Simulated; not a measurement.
**BSiGe (doublet): wB97M-V, B2PLYP, RPA-PBE over vertical spin and charge gaps and displaced geometries, cc-pVDZ**

How well do these functionals follow the top wave-function level for BSiGe (doublet) over vertical spin and charge gaps and displaced geometries?

Computed with an electronic-structure code, Gaussian basis. Level: cc-pVDZ, all electrons in the functionals, frozen cores in the correlation of double hybrids and RPA.

Plan: wB97M-V, B2PLYP, RPA-PBE, at charge 0, doublet; charge 0, quartet; charge 1, singlet; charge 1, triplet; displaced geometry v1; displaced geometry v2.

21 further runs of the same task are left out: 8 that didn't finish, 13 set aside as unsound or not needed.

## (1) What is computed

The geometry is a PBE0/def2-TZVP stationary point (not a proven minimum). No spin-orbit coupling is included. The filled d shell of Ge may be among the frozen orbitals whatever the setting's name suggests; the logs give the count.

3 atoms, charge 0, spin multiplicity 2.

Atoms are counted from 1 here; the program's logs count them from 0.

Bond lengths: Ge1–B2 1.930 Å, Ge1–Si3 2.495 Å, B2–Si3 1.836 Å. Angles: B2–Ge1–Si3 46.9°, Ge1–B2–Si3 83.0°, Ge1–Si3–B2 50.1°.

No dispersion term is added; wB97M-V holds VV10 nonlocal correlation.

The geometry shown and the zero of energy belong to the point charge 0, doublet. The yardstick, UCCSD(T), and other wave-function levels (R restricted, U unrestricted, valence and pair active spaces) come from earlier runs.

## (2) wB97M-V, charge 0, doublet

The input, in.yaml:

```yaml
crystal:
  periodic: [false, false, false]
  atoms:
    - {symbol: Ge, position_ang: [0.000000, -0.086054, 0.763499]}
    - {symbol: B, position_ang: [0.000000, 1.232394, -0.645353]}
    - {symbol: Si, position_ang: [0.000000, -0.251817, -1.726289]}
basis:
  gaussian: {orbitals: cc-pVDZ}
magnetization: {spin_polarized: true, initial_magnetization: 1}
hamiltonian: {xc: {name: wB97M-V}}
output: {orbitals: {seedname: orbitals}}
```

Run with:

```
$ dft run in.yaml --threads 1 --pin off --events-out ev --progress --plain --max-ram 2393MiB
```

Output, cut to the lines that bear on the results:

```text
Functional definition: wB97M-V
  name "wB97M-V"
  cite "Mardirossian & Head-Gordon, J. Chem. Phys. 144, 214110 (2016) doi:10.1063/1.4952647"
  cite "Becke, J. Chem. Phys. 107, 8554 (1997) doi:10.1063/1.475007"
  cite "Vydrov & Van Voorhis, J. Chem. Phys. 133, 244103 (2010) doi:10.1063/1.3521275"
  # Of w^i u^j: cxij and so on, Table III.
[...]
  gx(w, u) = 1 - cx + cx01*u + cx10*w
  gss(w, u) = css00 + css04*u^4 + css10*w + css20*w^2 + css43*w^4*u^3
  gos(w, u) = cos00 + cos10*w + (cos20 + cos21*u)*w^2 + (cos60 + cos61*u)*w^6
[...]
      + integral(e_c_pw_mod_opposite_spin*gos(b97_w_opposite, b97_u_opposite)) + vv10(b, c)
647 factors; integrals over basis functions are off by at most 7.1e-4 eV
190 factors; integrals over basis functions are off by at most 7.2e-6 eV
[...]
mean field -65063.57473311 eV, -2391.0422697669 hartree, gradient 1.1e-5 eV, S^2 0.770553; 6 other end points of the search recorded, 0 dependent functions left out
reference -65063.57476369 eV, -2391.0422708905 hartree; 26, 25 occupied and 33, 34 virtual orbitals, 647 factors
Total energy: -65063.57476369 eV, -2391.0422708905 hartree
```

Wall time 27 s (1 thread of Arm Neoverse V1, shared host); peak memory 0.26 GiB.

From the report: ⟨S²⟩ of the determinant 0.771 (pure doublet: 0.75).

## (3) wB97M-V, charge 0, quartet

in.yaml: that of step 2 with these lines changed.

```diff
@@ -8,4 +8,4 @@
   gaussian: {orbitals: cc-pVDZ}
-magnetization: {spin_polarized: true, initial_magnetization: 1}
+magnetization: {spin_polarized: true, initial_magnetization: 3}
 hamiltonian: {xc: {name: wB97M-V}}
-output: {orbitals: {seedname: orbitals}}
+output: {forces: true, orbitals: {seedname: orbitals}}
```

Same command.

Output, cut to the lines that bear on the results:

```text
Functional definition: wB97M-V
  name "wB97M-V"
  cite "Mardirossian & Head-Gordon, J. Chem. Phys. 144, 214110 (2016) doi:10.1063/1.4952647"
  cite "Becke, J. Chem. Phys. 107, 8554 (1997) doi:10.1063/1.475007"
  cite "Vydrov & Van Voorhis, J. Chem. Phys. 133, 244103 (2010) doi:10.1063/1.3521275"
  # Of w^i u^j: cxij and so on, Table III.
[...]
  gx(w, u) = 1 - cx + cx01*u + cx10*w
  gss(w, u) = css00 + css04*u^4 + css10*w + css20*w^2 + css43*w^4*u^3
  gos(w, u) = cos00 + cos10*w + (cos20 + cos21*u)*w^2 + (cos60 + cos61*u)*w^6
[...]
      + integral(e_c_pw_mod_opposite_spin*gos(b97_w_opposite, b97_u_opposite)) + vv10(b, c)
647 factors; integrals over basis functions are off by at most 7.1e-4 eV
190 factors; integrals over basis functions are off by at most 7.2e-6 eV
[...]
mean field -65061.93434892 eV, -2390.9819867597 hartree, gradient 1.1e-5 eV, S^2 3.762956; 3 other end points of the search recorded, 0 dependent functions left out
[...]
reference -65061.93437899 eV, -2390.9819878647 hartree; 27, 24 occupied and 32, 35 virtual orbitals, 647 factors
Total energy: -65061.93437899 eV, -2390.9819878647 hartree
Atom 0 at     0.000000    -0.086054     0.763499 Å, force    -0.000000    -1.790535     0.052111 eV/Å
Atom 1 at     0.000000     1.232394    -0.645353 Å, force    -0.000000     4.034710    -0.071032 eV/Å
Atom 2 at     0.000000    -0.251817    -1.726289 Å, force     0.000000    -2.244175     0.018922 eV/Å
Dipole moment:     0.000000    -0.178928     0.051635 e Å
```

It took 26 s on 1 thread of Arm Neoverse V1, shared host; peak memory 0.27 GiB.

From the report: ⟨S²⟩ of the determinant 3.763 (pure quartet: 3.75).

From charge 0, doublet: +37.8 kcal/mol.

## (4) wB97M-V, charge 1, singlet

in.yaml: that of step 3 with these lines changed.

```diff
@@ -8,4 +8,5 @@
   gaussian: {orbitals: cc-pVDZ}
-magnetization: {spin_polarized: true, initial_magnetization: 3}
+total_charge: 1
+magnetization: {spin_polarized: true, initial_magnetization: 0}
 hamiltonian: {xc: {name: wB97M-V}}
-output: {forces: true, orbitals: {seedname: orbitals}}
+output: {orbitals: {seedname: orbitals}}
```

The command is unchanged.

Output, cut to the lines that bear on the results:

```text
Functional definition: wB97M-V
  name "wB97M-V"
  cite "Mardirossian & Head-Gordon, J. Chem. Phys. 144, 214110 (2016) doi:10.1063/1.4952647"
  cite "Becke, J. Chem. Phys. 107, 8554 (1997) doi:10.1063/1.475007"
  cite "Vydrov & Van Voorhis, J. Chem. Phys. 133, 244103 (2010) doi:10.1063/1.3521275"
  # Of w^i u^j: cxij and so on, Table III.
[...]
  gx(w, u) = 1 - cx + cx01*u + cx10*w
  gss(w, u) = css00 + css04*u^4 + css10*w + css20*w^2 + css43*w^4*u^3
  gos(w, u) = cos00 + cos10*w + (cos20 + cos21*u)*w^2 + (cos60 + cos61*u)*w^6
[...]
      + integral(e_c_pw_mod_opposite_spin*gos(b97_w_opposite, b97_u_opposite)) + vv10(b, c)
647 factors; integrals over basis functions are off by at most 7.1e-4 eV
190 factors; integrals over basis functions are off by at most 7.2e-6 eV
[...]
mean field -65055.01242769 eV, -2390.7276108464 hartree, gradient 7.8e-6 eV, S^2 0.788678; 9 other end points of the search recorded, 0 dependent functions left out
reference -65055.01246026 eV, -2390.7276120433 hartree; 25, 25 occupied and 34, 34 virtual orbitals, 647 factors
Total energy: -65055.01246026 eV, -2390.7276120433 hartree
```

Wall time 87 s (1 thread of Arm Neoverse V1, shared host); peak memory 0.27 GiB.

From the report: ⟨S²⟩ of the determinant 0.789 (pure singlet: 0.00). The determinant is far from a pure spin state, so its energy mixes those of several spin states (harmless only where they are near-degenerate, as at dissociation).

From charge 0, doublet: +197.5 kcal/mol.

## (5) wB97M-V, charge 1, triplet

in.yaml: that of step 4 with these lines changed.

```diff
@@ -9,4 +9,4 @@
 total_charge: 1
-magnetization: {spin_polarized: true, initial_magnetization: 0}
+magnetization: {spin_polarized: true, initial_magnetization: 2}
 hamiltonian: {xc: {name: wB97M-V}}
-output: {orbitals: {seedname: orbitals}}
+output: {forces: true, orbitals: {seedname: orbitals}}
```

The command is unchanged.

Output, cut to the lines that bear on the results:

```text
Functional definition: wB97M-V
  name "wB97M-V"
  cite "Mardirossian & Head-Gordon, J. Chem. Phys. 144, 214110 (2016) doi:10.1063/1.4952647"
  cite "Becke, J. Chem. Phys. 107, 8554 (1997) doi:10.1063/1.475007"
  cite "Vydrov & Van Voorhis, J. Chem. Phys. 133, 244103 (2010) doi:10.1063/1.3521275"
  # Of w^i u^j: cxij and so on, Table III.
[...]
  gx(w, u) = 1 - cx + cx01*u + cx10*w
  gss(w, u) = css00 + css04*u^4 + css10*w + css20*w^2 + css43*w^4*u^3
  gos(w, u) = cos00 + cos10*w + (cos20 + cos21*u)*w^2 + (cos60 + cos61*u)*w^6
[...]
      + integral(e_c_pw_mod_opposite_spin*gos(b97_w_opposite, b97_u_opposite)) + vv10(b, c)
647 factors; integrals over basis functions are off by at most 7.1e-4 eV
190 factors; integrals over basis functions are off by at most 7.2e-6 eV
[...]
mean field -65055.05410944 eV, -2390.7291426226 hartree, gradient 1.3e-5 eV, S^2 2.014029; 2 other end points of the search recorded, 0 dependent functions left out
[...]
reference -65055.05414187 eV, -2390.7291438142 hartree; 26, 24 occupied and 33, 35 virtual orbitals, 647 factors
Total energy: -65055.05414187 eV, -2390.7291438142 hartree
Atom 0 at     0.000000    -0.086054     0.763499 Å, force    -0.000000    -0.238895     0.446360 eV/Å
Atom 1 at     0.000000     1.232394    -0.645353 Å, force    -0.000000     1.232148     0.446763 eV/Å
Atom 2 at     0.000000    -0.251817    -1.726289 Å, force     0.000000    -0.993253    -0.893123 eV/Å
Dipole moment:     0.000000     0.019550    -0.379767 e Å
```

Run time: 24 s. Hardware: 1 thread of Arm Neoverse V1, shared host; peak memory 0.27 GiB.

From the report: ⟨S²⟩ of the determinant 2.014 (pure triplet: 2.00).

From charge 0, doublet: +196.5 kcal/mol.

## (6) wB97M-V, displaced geometry v1

The input, in.yaml:

```yaml
crystal:
  periodic: [false, false, false]
  atoms:
    - {symbol: Ge, position_ang: [-0.011787, -0.095360, 0.778119]}
    - {symbol: B, position_ang: [-0.012620, 1.206946, -0.641886]}
    - {symbol: Si, position_ang: [0.035344, -0.217955, -1.765435]}
basis:
  gaussian: {orbitals: cc-pVDZ}
magnetization: {spin_polarized: true, initial_magnetization: 1}
hamiltonian: {xc: {name: wB97M-V}}
output: {orbitals: {seedname: orbitals}}
```

Same command.

Output, cut to the lines that bear on the results:

```text
Functional definition: wB97M-V
  name "wB97M-V"
  cite "Mardirossian & Head-Gordon, J. Chem. Phys. 144, 214110 (2016) doi:10.1063/1.4952647"
  cite "Becke, J. Chem. Phys. 107, 8554 (1997) doi:10.1063/1.475007"
  cite "Vydrov & Van Voorhis, J. Chem. Phys. 133, 244103 (2010) doi:10.1063/1.3521275"
  # Of w^i u^j: cxij and so on, Table III.
[...]
  gx(w, u) = 1 - cx + cx01*u + cx10*w
  gss(w, u) = css00 + css04*u^4 + css10*w + css20*w^2 + css43*w^4*u^3
  gos(w, u) = cos00 + cos10*w + (cos20 + cos21*u)*w^2 + (cos60 + cos61*u)*w^6
[...]
      + integral(e_c_pw_mod_opposite_spin*gos(b97_w_opposite, b97_u_opposite)) + vv10(b, c)
647 factors; integrals over basis functions are off by at most 7.3e-4 eV
190 factors; integrals over basis functions are off by at most 5.6e-6 eV
[...]
mean field -65063.55574292 eV, -2391.0415718904 hartree, gradient 2.8e-5 eV, S^2 0.766032; 5 other end points of the search recorded, 0 dependent functions left out
reference -65063.55577354 eV, -2391.0415730154 hartree; 26, 25 occupied and 33, 34 virtual orbitals, 647 factors
Total energy: -65063.55577354 eV, -2391.0415730154 hartree
```

Run time: 21 s. Hardware: 1 thread of Arm Neoverse V1, shared host; peak memory 0.26 GiB.

From the report: ⟨S²⟩ of the determinant 0.766 (pure doublet: 0.75).

From charge 0, doublet: +0.4 kcal/mol.

## (7) wB97M-V, displaced geometry v2

The input, in.yaml:

```yaml
crystal:
  periodic: [false, false, false]
  atoms:
    - {symbol: Ge, position_ang: [0.038204, -0.080810, 0.761516]}
    - {symbol: B, position_ang: [-0.126670, 1.246012, -0.635742]}
    - {symbol: Si, position_ang: [-0.050050, -0.270623, -1.724858]}
basis:
  gaussian: {orbitals: cc-pVDZ}
magnetization: {spin_polarized: true, initial_magnetization: 1}
hamiltonian: {xc: {name: wB97M-V}}
output: {forces: true, orbitals: {seedname: orbitals}}
```

Same command.

Output, cut to the lines that bear on the results:

```text
Functional definition: wB97M-V
  name "wB97M-V"
  cite "Mardirossian & Head-Gordon, J. Chem. Phys. 144, 214110 (2016) doi:10.1063/1.4952647"
  cite "Becke, J. Chem. Phys. 107, 8554 (1997) doi:10.1063/1.475007"
  cite "Vydrov & Van Voorhis, J. Chem. Phys. 133, 244103 (2010) doi:10.1063/1.3521275"
  # Of w^i u^j: cxij and so on, Table III.
[...]
  gx(w, u) = 1 - cx + cx01*u + cx10*w
  gss(w, u) = css00 + css04*u^4 + css10*w + css20*w^2 + css43*w^4*u^3
  gos(w, u) = cos00 + cos10*w + (cos20 + cos21*u)*w^2 + (cos60 + cos61*u)*w^6
[...]
      + integral(e_c_pw_mod_opposite_spin*gos(b97_w_opposite, b97_u_opposite)) + vv10(b, c)
647 factors; integrals over basis functions are off by at most 7.3e-4 eV
190 factors; integrals over basis functions are off by at most 5.9e-6 eV
[...]
mean field -65063.57461673 eV, -2391.0422654898 hartree, gradient 3.8e-5 eV, S^2 0.774555; 6 other end points of the search recorded, 0 dependent functions left out
[...]
reference -65063.57464733 eV, -2391.0422666145 hartree; 26, 25 occupied and 33, 34 virtual orbitals, 647 factors
Total energy: -65063.57464733 eV, -2391.0422666145 hartree
Atom 0 at     0.038204    -0.080810     0.761516 Å, force    -0.014697     0.116393    -0.128186 eV/Å
Atom 1 at    -0.126670     1.246012    -0.635742 Å, force     0.025079    -0.325962    -0.027230 eV/Å
Atom 2 at    -0.050050    -0.270623    -1.724858 Å, force    -0.010383     0.209570     0.155416 eV/Å
Dipole moment:     0.019839    -0.225147     0.041617 e Å
```

Run time: 28 s. Hardware: 1 thread of Arm Neoverse V1, shared host; peak memory 0.26 GiB.

From the report: ⟨S²⟩ of the determinant 0.775 (pure doublet: 0.75).

From charge 0, doublet: 0.0 kcal/mol.

## (8) B2PLYP, charge 0, doublet

The input, in.yaml:

```yaml
crystal:
  periodic: [false, false, false]
  atoms:
    - {symbol: Ge, position_ang: [0.000000, -0.086054, 0.763499]}
    - {symbol: B, position_ang: [0.000000, 1.232394, -0.645353]}
    - {symbol: Si, position_ang: [0.000000, -0.251817, -1.726289]}
basis:
  gaussian: {orbitals: cc-pVDZ}
magnetization: {spin_polarized: true, initial_magnetization: 1}
hamiltonian: {xc: {name: B2PLYP}}
correlation: {electrons: outside_noble_gas}
```

Launched as before.

Output, cut to the lines that bear on the results:

```text
Functional definition: B2PLYP
  name "B2PLYP"
  cite "Grimme, J. Chem. Phys. 124, 034108 (2006) doi:10.1063/1.2148954"
  cite "Becke, Phys. Rev. A 38, 3098 (1988) doi:10.1103/PhysRevA.38.3098"
  cite "Lee, Yang & Parr, Phys. Rev. B 37, 785 (1988) doi:10.1103/PhysRevB.37.785"
[...]
647 factors; integrals over basis functions are off by at most 7.1e-4 eV
[...]
mean field -65049.63054004 eV, -2390.5298301232 hartree, gradient 8.6e-6 eV, S^2 0.877352; 6 other end points of the search recorded, 0 dependent functions left out
20 core orbitals not correlated: weight in the atoms' cores, before any rotation towards them, 0.999 or more for the frozen orbitals, at most 0.001 for the correlated occupied ones
reference -65049.63066148 eV, -2390.5298345860 hartree; 6, 5 occupied and 33, 34 virtual orbitals, 647 factors
second order -8.75399644 eV of doubles, -0.00000000 eV of singles
Total energy: -65051.99424051 eV, -2390.6166945135 hartree
```

Run time: 11 s. Hardware: 1 thread of Arm Neoverse V1, shared host.

From the report: ⟨S²⟩ of the determinant 0.877 (pure doublet: 0.75).

## (9) B2PLYP, charge 0, quartet

in.yaml: that of step 8 with these lines changed.

```diff
@@ -8,3 +8,3 @@
   gaussian: {orbitals: cc-pVDZ}
-magnetization: {spin_polarized: true, initial_magnetization: 1}
+magnetization: {spin_polarized: true, initial_magnetization: 3}
 hamiltonian: {xc: {name: B2PLYP}}
```

The command is unchanged.

Output, cut to the lines that bear on the results:

```text
Functional definition: B2PLYP
  name "B2PLYP"
  cite "Grimme, J. Chem. Phys. 124, 034108 (2006) doi:10.1063/1.2148954"
  cite "Becke, Phys. Rev. A 38, 3098 (1988) doi:10.1103/PhysRevA.38.3098"
  cite "Lee, Yang & Parr, Phys. Rev. B 37, 785 (1988) doi:10.1103/PhysRevB.37.785"
[...]
647 factors; integrals over basis functions are off by at most 7.1e-4 eV
[...]
mean field -65048.32025602 eV, -2390.4816780737 hartree, gradient 6.4e-6 eV, S^2 3.765219; 6 other end points of the search recorded, 0 dependent functions left out
20 core orbitals not correlated: weight in the atoms' cores, before any rotation towards them, 0.999 or more for the frozen orbitals, at most 0.001 for the correlated occupied ones
reference -65048.32037739 eV, -2390.4816825341 hartree; 7, 4 occupied and 32, 35 virtual orbitals, 647 factors
second order -7.73260911 eV of doubles, -0.00000000 eV of singles
Total energy: -65050.40818185 eV, -2390.5584079328 hartree
```

It took 8.5 s on 1 thread of Arm Neoverse V1, shared host.

From the report: ⟨S²⟩ of the determinant 3.765 (pure quartet: 3.75).

From charge 0, doublet: +36.6 kcal/mol.

## (10) B2PLYP, charge 1, singlet

in.yaml: that of step 9 with these lines changed.

```diff
@@ -8,3 +8,4 @@
   gaussian: {orbitals: cc-pVDZ}
-magnetization: {spin_polarized: true, initial_magnetization: 3}
+total_charge: 1
+magnetization: {spin_polarized: true, initial_magnetization: 0}
 hamiltonian: {xc: {name: B2PLYP}}
```

Launched as before.

Output, cut to the lines that bear on the results:

```text
Functional definition: B2PLYP
  name "B2PLYP"
  cite "Grimme, J. Chem. Phys. 124, 034108 (2006) doi:10.1063/1.2148954"
  cite "Becke, Phys. Rev. A 38, 3098 (1988) doi:10.1103/PhysRevA.38.3098"
  cite "Lee, Yang & Parr, Phys. Rev. B 37, 785 (1988) doi:10.1103/PhysRevB.37.785"
[...]
647 factors; integrals over basis functions are off by at most 7.1e-4 eV
[...]
mean field -65041.39428394 eV, -2390.2271532945 hartree, gradient 8.9e-6 eV, S^2 0.986222; 12 other end points of the search recorded, 0 dependent functions left out
20 core orbitals not correlated: weight in the atoms' cores, before any rotation towards them, 0.999 or more for the frozen orbitals, at most 0.001 for the correlated occupied ones
reference -65041.39440684 eV, -2390.2271578108 hartree; 5, 5 occupied and 34, 34 virtual orbitals, 647 factors
second order -7.76384280 eV of doubles, -0.00000000 eV of singles
Total energy: -65043.49064440 eV, -2390.3041931201 hartree
```

It took 27 s on 1 thread of Arm Neoverse V1, shared host.

From the report: ⟨S²⟩ of the determinant 0.986 (pure singlet: 0.00). The determinant is far from a pure spin state, so its energy mixes those of several spin states (harmless only where they are near-degenerate, as at dissociation).

From charge 0, doublet: +196.1 kcal/mol.

## (11) B2PLYP, charge 1, triplet

in.yaml: that of step 10 with these lines changed.

```diff
@@ -9,3 +9,3 @@
 total_charge: 1
-magnetization: {spin_polarized: true, initial_magnetization: 0}
+magnetization: {spin_polarized: true, initial_magnetization: 2}
 hamiltonian: {xc: {name: B2PLYP}}
```

Launched as before.

Output, cut to the lines that bear on the results:

```text
Functional definition: B2PLYP
  name "B2PLYP"
  cite "Grimme, J. Chem. Phys. 124, 034108 (2006) doi:10.1063/1.2148954"
  cite "Becke, Phys. Rev. A 38, 3098 (1988) doi:10.1103/PhysRevA.38.3098"
  cite "Lee, Yang & Parr, Phys. Rev. B 37, 785 (1988) doi:10.1103/PhysRevB.37.785"
[...]
647 factors; integrals over basis functions are off by at most 7.1e-4 eV
[...]
mean field -65041.44269674 eV, -2390.2289324319 hartree, gradient 4.8e-6 eV, S^2 2.028240; 6 other end points of the search recorded, 0 dependent functions left out
20 core orbitals not correlated: weight in the atoms' cores, before any rotation towards them, 0.999 or more for the frozen orbitals, at most 0.001 for the correlated occupied ones
reference -65041.44281983 eV, -2390.2289369553 hartree; 6, 4 occupied and 33, 35 virtual orbitals, 647 factors
second order -7.66017174 eV of doubles, -0.00000000 eV of singles
Total energy: -65043.51106620 eV, -2390.3049436074 hartree
```

Run time: 10 s. Hardware: 1 thread of Arm Neoverse V1, shared host.

From the report: ⟨S²⟩ of the determinant 2.028 (pure triplet: 2.00).

From charge 0, doublet: +195.6 kcal/mol.

## (12) B2PLYP, displaced geometry v1

The input, in.yaml:

```yaml
crystal:
  periodic: [false, false, false]
  atoms:
    - {symbol: Ge, position_ang: [-0.011787, -0.095360, 0.778119]}
    - {symbol: B, position_ang: [-0.012620, 1.206946, -0.641886]}
    - {symbol: Si, position_ang: [0.035344, -0.217955, -1.765435]}
basis:
  gaussian: {orbitals: cc-pVDZ}
magnetization: {spin_polarized: true, initial_magnetization: 1}
hamiltonian: {xc: {name: B2PLYP}}
correlation: {electrons: outside_noble_gas}
```

Same command.

Output, cut to the lines that bear on the results:

```text
Functional definition: B2PLYP
  name "B2PLYP"
  cite "Grimme, J. Chem. Phys. 124, 034108 (2006) doi:10.1063/1.2148954"
  cite "Becke, Phys. Rev. A 38, 3098 (1988) doi:10.1103/PhysRevA.38.3098"
  cite "Lee, Yang & Parr, Phys. Rev. B 37, 785 (1988) doi:10.1103/PhysRevB.37.785"
[...]
647 factors; integrals over basis functions are off by at most 7.3e-4 eV
[...]
mean field -65049.61627653 eV, -2390.5293059490 hartree, gradient 8.3e-6 eV, S^2 0.817461; 6 other end points of the search recorded, 0 dependent functions left out
20 core orbitals not correlated: weight in the atoms' cores, before any rotation towards them, 0.999 or more for the frozen orbitals, at most 0.001 for the correlated occupied ones
reference -65049.61639850 eV, -2390.5293104311 hartree; 6, 5 occupied and 33, 34 virtual orbitals, 647 factors
second order -8.87235051 eV of doubles, -0.00000000 eV of singles
Total energy: -65052.01193313 eV, -2390.6173447052 hartree
```

Run time: 11 s. Hardware: 1 thread of Arm Neoverse V1, shared host.

From the report: ⟨S²⟩ of the determinant 0.817 (pure doublet: 0.75).

From charge 0, doublet: -0.4 kcal/mol.

[end of part 1 of 2]
